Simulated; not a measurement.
**AlAs (singlet): the correlation ladder, cc-pVTZ**

Aim: climb from Hartree-Fock through coupled cluster and multireference methods for AlAs (singlet) at one geometry and basis, and see what each rung misses.

Method: cc-pVTZ, core rule «outside noble gas», up to 19 orbitals frozen; program: unnamed code, Gaussian basis.

To be run: UHF; CCSD(T) on RHF; CCSD(T) on UHF; BCCD(T) on RHF; CISD; CCSDT(Q) on RHF; CCSDT(Q) on UHF; CCSDTQ on RHF; CASSCF and MRCISD+Q, 8 electrons in 8 orbitals; CASSCF and NEVPT2, 8 electrons in 8 orbitals.

7 further runs of the same task are left out: 3 for a known fault of the program, 4 set aside as unsound or not needed. Runs told in other sessions of the task aren't counted.

## Step 1: The geometry

The geometry is a PBE0/def2-TZVP stationary point (not a proven minimum). No spin-orbit coupling is included. The filled d shell of As may be among the frozen orbitals whatever the setting's name suggests.

2 atoms, charge 0, spin multiplicity 1.

Atoms are counted from 1 here; the program's logs count them from 0.

Bond lengths: Al1–As2 2.162 Å.

In the tables R marks a restricted determinant and U an unrestricted one; 'valence' is the active space of 8 electrons in 8 orbitals; energies count from the table's Hartree-Fock row.

## Step 2: UHF

Contents of in.yaml:

```yaml
crystal:
  periodic: [false, false, false]
  atoms:
    - {symbol: Al, position_ang: [0.000000, 0.000000, 0.000000]}
    - {symbol: As, position_ang: [0.000000, 0.000000, 2.162000]}
basis:
  gaussian: {orbitals: cc-pVTZ}
magnetization: {spin_polarized: true, initial_magnetization: 0}
hamiltonian: {xc: hf}
output: {orbitals: {seedname: orbitals}}
```

Command:

```console
$ dft run in.yaml --threads 1 --pin off --events-out ev --progress --plain --max-ram 4096MiB --backend cpu
```

Log:

```text
Functional definition: HF
  name "HF"
  cite "Fock, Z. Phys. 61, 126 (1930) doi:10.1007/BF01340294"
  parent pbe
  exchange = exact_x
  correlation = 0
505 factors; integrals over basis functions are off by at most 1.4e-3 eV
mean field evaluation 1: about -67375.5572 eV, gradient 1.2e1 eV
mean field evaluation 2: about -67375.5964 eV, gradient 1.2e1 eV
mean field evaluation 4: about -67377.2538 eV, gradient 9.2e-1 eV
mean field evaluation 8: about -67377.2669 eV, gradient 4.5e-3 eV
mean field evaluation 16: about -67377.2669 eV, gradient 1.2e-3 eV
mean field evaluation 32: about -67378.5414 eV, gradient 1.2e-1 eV
mean field evaluation 64: about -67377.5627 eV, gradient 1.1e0 eV
mean field evaluation 96: about -67377.2669 eV, gradient 3.4e-6 eV
mean field evaluation 128: about -67378.5414 eV, gradient 9.3e-2 eV
mean field evaluation 160: about -67378.1454 eV, gradient 4.5e0 eV
mean field evaluation 192: about -67374.8601 eV, gradient 9.5e0 eV
mean field evaluation 224: about -67378.0920 eV, gradient 3.3e0 eV
mean field evaluation 256: about -67378.7544 eV, gradient 2.7e-1 eV
mean field evaluation 288: about -67378.7661 eV, gradient 6.0e-1 eV
mean field evaluation 320: about -67377.2085 eV, gradient 9.0e-1 eV
mean field evaluation 352: about -67373.4043 eV, gradient 8.9e0 eV
mean field evaluation 384: about -67359.7249 eV, gradient 2.2e1 eV
mean field evaluation 416: about -67365.7880 eV, gradient 1.3e1 eV
mean field -67378.78393564 eV, -2476.1246386548 hartree, gradient 1.9e-5 eV, S^2 1.054836; 12 other end points of the search recorded, 0 dependent functions left out
reference -67378.78393564 eV, -2476.1246386548 hartree; 23, 23 occupied and 54, 54 virtual orbitals, 505 factors
Total energy: -67378.78393564 eV, -2476.1246386548 hartree
```

It took 10 s on 1 thread of AMD EPYC 7R13, shared host.

From the report: ⟨S²⟩ of the determinant 1.055 (pure singlet: 0.00). The determinant of HF (⟨S²⟩ 1.05) is far from a pure spin state, so its energy mixes those of several spin states; that is harmless only where they are near-degenerate.

The unrestricted solution breaks the spin symmetry, so the restricted determinant is unstable here.

## Step 3: CCSD(T) on RHF

Contents of in.yaml:

```yaml
crystal:
  periodic: [false, false, false]
  atoms:
    - {symbol: Al, position_ang: [0.000000, 0.000000, 0.000000]}
    - {symbol: As, position_ang: [0.000000, 0.000000, 2.162000]}
basis:
  gaussian: {orbitals: cc-pVTZ}
magnetization: {spin_polarized: false}
correlation: {method: ccsd_t, electrons: outside_noble_gas}
output: {forces: true}
```

The command is unchanged.

Log (excerpt; [...] marks lines left out):

```text
Functional definition: HF
  name "HF"
  cite "Fock, Z. Phys. 61, 126 (1930) doi:10.1007/BF01340294"
  parent pbe
[...]
505 factors; integrals over basis functions are off by at most 1.4e-3 eV
[...]
mean field -67377.36169030 eV, -2476.0723721023 hartree, gradient 9.2e-6 eV, S^2 0.000000; 14 other end points of the search recorded, 0 dependent functions left out; unrestricted orbitals would lower it
[...]
determinant -67377.36169030 eV, -2476.0723721023 hartree, with singles and doubles -67383.08777477 eV, -2476.2828018255 hartree
determinant -67377.26686076 eV, -2476.0688871813 hartree, with singles and doubles -67383.15584397 eV, -2476.2853033226 hartree
determinant -67377.09443965 eV, -2476.0625508224 hartree, with singles and doubles -67382.27573808 eV, -2476.2529600277 hartree
[...]
determinant -67377.26686076 eV, -2476.0688871813 hartree, with singles and doubles -67383.09152102 eV, -2476.2829394976 hartree
[...]
unrestricted determinant -67378.78393564 eV, -2476.1246386547 hartree, S^2 1.0548
19 core orbitals not correlated: weight in the atoms' cores, before any rotation towards them, 1.000 or more for the frozen orbitals, at most 0.000 for the correlated occupied ones
reference -67377.26686076 eV, -2476.0688871813 hartree; 4, 4 occupied and 54, 54 virtual orbitals, 505 factors
second order -5.34208365 eV of doubles, -0.00000000 eV of singles
cycle   1  -5.82465742 eV  change    2.8e-6 eV  update   3.2e-6
[...]
cycle  10  -5.82465545 eV  change    4.5e-7 eV  update   5.9e-7
perturbative correction -0.46658734 eV, -0.0171467686 hartree
[...]
Total energy: -67383.55810355 eV, -2476.3000860894 hartree
Atom 0 at     0.000000     0.000000     0.000000 Å, force    -0.000000     0.000000    -0.682501 eV/Å
Atom 1 at     0.000000     0.000000     2.162000 Å, force     0.000000    -0.000000     0.682501 eV/Å
Dipole moment:     0.000001    -0.000000    -0.620649 e Å
```

Wall time 17 s (1 thread of AMD EPYC 7R13, shared host).

From the report: correlation -6.2912 eV; T1 0.043; largest double amplitude 0.16.

## Step 4: CCSD(T) on UHF

Edit in.yaml of step 3 so:

```diff
@@ -7,3 +7,3 @@
   gaussian: {orbitals: cc-pVTZ}
-magnetization: {spin_polarized: false}
+magnetization: {spin_polarized: true, initial_magnetization: 0}
 correlation: {method: ccsd_t, electrons: outside_noble_gas}
```

The command is unchanged.

Log (excerpt; [...] marks lines left out):

```text
Functional definition: HF
  name "HF"
  cite "Fock, Z. Phys. 61, 126 (1930) doi:10.1007/BF01340294"
  parent pbe
[...]
505 factors; integrals over basis functions are off by at most 1.4e-3 eV
[...]
mean field -67378.78393564 eV, -2476.1246386548 hartree, gradient 1.2e-6 eV, S^2 1.054836; 30 other end points of the search recorded, 0 dependent functions left out
determinant -67378.78393564 eV, -2476.1246386548 hartree, with singles and doubles -67383.50425569 eV, -2476.2981072171 hartree
determinant -67378.57552392 eV, -2476.1169796651 hartree, with singles and doubles -67383.28252629 eV, -2476.2899588118 hartree
determinant -67378.36302678 eV, -2476.1091705393 hartree, with singles and doubles -67382.97375124 eV, -2476.2786115381 hartree
determinant -67377.67080240 eV, -2476.0837317627 hartree, with singles and doubles -67382.91926787 eV, -2476.2766093112 hartree
[...]
19 core orbitals not correlated: weight in the atoms' cores, before any rotation towards them, 1.000 or more for the frozen orbitals, at most 0.000 for the correlated occupied ones
reference -67378.78393564 eV, -2476.1246386548 hartree; 4, 4 occupied and 54, 54 virtual orbitals, 505 factors
second order -4.00618727 eV of doubles, -0.00000000 eV of singles
cycle   1  -4.67812162 eV  change    8.3e-7 eV  update   5.7e-6
[...]
cycle  23  -4.67812112 eV  change    4.6e-8 eV  update   1.9e-7
perturbative correction -0.29141008 eV, -0.0107091229 hartree
WARN: the results are in doubt because among natural orbitals full CI differs from the method by +0.250 eV
[...]
Total energy: -67383.75346685 eV, -2476.3072655581 hartree
Atom 0 at     0.000000     0.000000     0.000000 Å, force    -0.000000     0.000000    -2.540420 eV/Å
Atom 1 at     0.000000     0.000000     2.162000 Å, force     0.000000    -0.000000     2.540420 eV/Å
Dipole moment:    -0.000000    -0.000000    -0.408399 e Å
In doubt: among natural orbitals full CI differs from the method by +0.250 eV
```

Wall time 68 s (1 thread of AMD EPYC 7R13, shared host); peak memory 0.31 GiB.

From the report: ⟨S²⟩ of the determinant 1.055 (pure singlet: 0.00); correlation -4.9695 eV; T1 0.026; largest double amplitude 0.07. The determinant of CCSD(T) (⟨S²⟩ 1.05) is far from a pure spin state, so its energy mixes those of several spin states; high orders of coupled cluster remove much of that, low ones don't. The program marks this result as in doubt; its last lines say why.

## Step 5: BCCD(T) on RHF

Contents of in.yaml:

```yaml
crystal:
  periodic: [false, false, false]
  atoms:
    - {symbol: Al, position_ang: [0.000000, 0.000000, 0.000000]}
    - {symbol: As, position_ang: [0.000000, 0.000000, 2.162000]}
basis:
  gaussian: {orbitals: cc-pVTZ}
magnetization: {spin_polarized: false}
correlation: {method: bccd_t, electrons: outside_noble_gas}
```

Launched as before.

Log (excerpt; [...] marks lines left out):

```text
Functional definition: HF
  name "HF"
  cite "Fock, Z. Phys. 61, 126 (1930) doi:10.1007/BF01340294"
  parent pbe
[...]
505 factors; integrals over basis functions are off by at most 1.4e-3 eV
[...]
mean field -67377.36169030 eV, -2476.0723721023 hartree, gradient 9.2e-6 eV, S^2 0.000000; 14 other end points of the search recorded, 0 dependent functions left out; unrestricted orbitals would lower it
[...]
determinant -67377.36169030 eV, -2476.0723721023 hartree, with singles and doubles -67383.08777477 eV, -2476.2828018255 hartree
determinant -67377.26686076 eV, -2476.0688871813 hartree, with singles and doubles -67383.15584397 eV, -2476.2853033226 hartree
determinant -67377.09443965 eV, -2476.0625508224 hartree, with singles and doubles -67382.27573808 eV, -2476.2529600277 hartree
determinant -67370.00390619 eV, -2475.8019785237 hartree, with singles and doubles -67375.30156888 eV, -2475.9966640367 hartree
determinant -67377.36169030 eV, -2476.0723721023 hartree, with singles and doubles -67383.13253018 eV, -2476.2844465565 hartree
determinant -67377.26686076 eV, -2476.0688871813 hartree, with singles and doubles -67383.09152102 eV, -2476.2829394976 hartree
[...]
unrestricted determinant -67378.78393564 eV, -2476.1246386547 hartree, S^2 1.0548
19 core orbitals not correlated: weight in the atoms' cores, before any rotation towards them, 1.000 or more for the frozen orbitals, at most 0.000 for the correlated occupied ones
reference -67377.26686076 eV, -2476.0688871813 hartree; 4, 4 occupied and 54, 54 virtual orbitals, 505 factors
second order -5.34208365 eV of doubles, -0.00000000 eV of singles
cycle   1  -5.75615413 eV  change    6.9e-2 eV  update   2.5e-2
[...]
cycle  10  -5.77367995 eV  change   -1.8e-6 eV  update   3.9e-6
perturbative correction -0.51345176 eV, -0.0188690043 hartree
Total energy: -67383.55399248 eV, -2476.2999350104 hartree
```

It took 17 s on 1 thread of AMD EPYC 7R13, shared host.

From the report: correlation -6.2871 eV; largest double amplitude 0.15.

## Step 6: CISD

Edit in.yaml of step 5 so:

```diff
@@ -7,3 +7,2 @@
   gaussian: {orbitals: cc-pVTZ}
-magnetization: {spin_polarized: false}
-correlation: {method: bccd_t, electrons: outside_noble_gas}
+correlation: {active_space: {ras: {orbitals: [4, 0, 54], electrons: 8, max_holes: 2, max_particles: 2}, fixed_orbitals: true}}
```

Same command.

Log (excerpt; [...] marks lines left out):

```text
Functional definition: HF
  name "HF"
  cite "Fock, Z. Phys. 61, 126 (1930) doi:10.1007/BF01340294"
  parent pbe
[...]
505 factors; integrals over basis functions are off by at most 1.4e-3 eV
[...]
mean field -67377.36169030 eV, -2476.0723721023 hartree, gradient 9.2e-6 eV, S^2 0.000000; 12 other end points of the search recorded, 0 dependent functions left out
reference -67377.36169030 eV, -2476.0723721023 hartree; 23, 23 occupied and 54, 54 virtual orbitals, 505 factors
state -67382.43369812 eV, -2476.2587649519 hartree
Total energy: -67382.43369812 eV, -2476.2587649519 hartree
```

Wall time 4.3 s (1 thread of AMD EPYC 7R13, shared host).

From the report: 32,675 determinants.

## Step 7: CCSDT(Q) on RHF

Contents of in.yaml:

```yaml
crystal:
  periodic: [false, false, false]
  atoms:
    - {symbol: Al, position_ang: [0.000000, 0.000000, 0.000000]}
    - {symbol: As, position_ang: [0.000000, 0.000000, 2.162000]}
basis:
  gaussian: {orbitals: cc-pVTZ}
magnetization: {spin_polarized: false}
correlation: {method: ccsdt_q, electrons: outside_noble_gas}
```

Same command.

Log (excerpt; [...] marks lines left out):

```text
Functional definition: HF
  name "HF"
  cite "Fock, Z. Phys. 61, 126 (1930) doi:10.1007/BF01340294"
  parent pbe
[...]
840 factors; integrals over basis functions are off by at most 2.4e-7 eV
[...]
mean field -67377.36169820 eV, -2476.0723723927 hartree, gradient 2.2e-6 eV, S^2 0.000000; 15 other end points of the search recorded, 0 dependent functions left out; unrestricted orbitals would lower it
[...]
determinant -67377.36169820 eV, -2476.0723723927 hartree, with singles and doubles -67383.08779209 eV, -2476.2828024621 hartree
determinant -67377.26687032 eV, -2476.0688875326 hartree, with singles and doubles -67383.15586059 eV, -2476.2853039333 hartree
determinant -67377.09444590 eV, -2476.0625510517 hartree, with singles and doubles -67382.27575440 eV, -2476.2529606274 hartree
determinant -67370.00389694 eV, -2475.8019781838 hartree, with singles and doubles -67375.30160407 eV, -2475.9966653297 hartree
determinant -67377.36169820 eV, -2476.0723723927 hartree, with singles and doubles -67383.13253040 eV, -2476.2844465646 hartree
determinant -67377.26687032 eV, -2476.0688875326 hartree, with singles and doubles -67383.09152069 eV, -2476.2829394856 hartree
[...]
unrestricted determinant -67378.78394358 eV, -2476.1246389463 hartree, S^2 1.0548
19 core orbitals not correlated: weight in the atoms' cores, before any rotation towards them, 1.000 or more for the frozen orbitals, at most 0.000 for the correlated occupied ones
reference -67377.26687032 eV, -2476.0688875326 hartree; 4, 4 occupied and 54, 54 virtual orbitals, 840 factors
second order -5.34210303 eV of doubles, -0.00000000 eV of singles
cycle   1  -5.43183762 eV  change   -9.0e-2 eV  update   1.5e-1
[...]
cycle  21  -6.31463694 eV  change    5.8e-8 eV  update   2.8e-7
perturbative correction -0.06597016 eV, -0.0024243585 hartree
Total energy: -67383.64747742 eV, -2476.3033705183 hartree
```

It took 37 s on 1 thread of AMD EPYC 7R13, shared host; peak memory 0.39 GiB.

From the report: correlation -6.3806 eV; T1 0.045; largest double amplitude 0.18.

(Continued in part 2 of 2.)
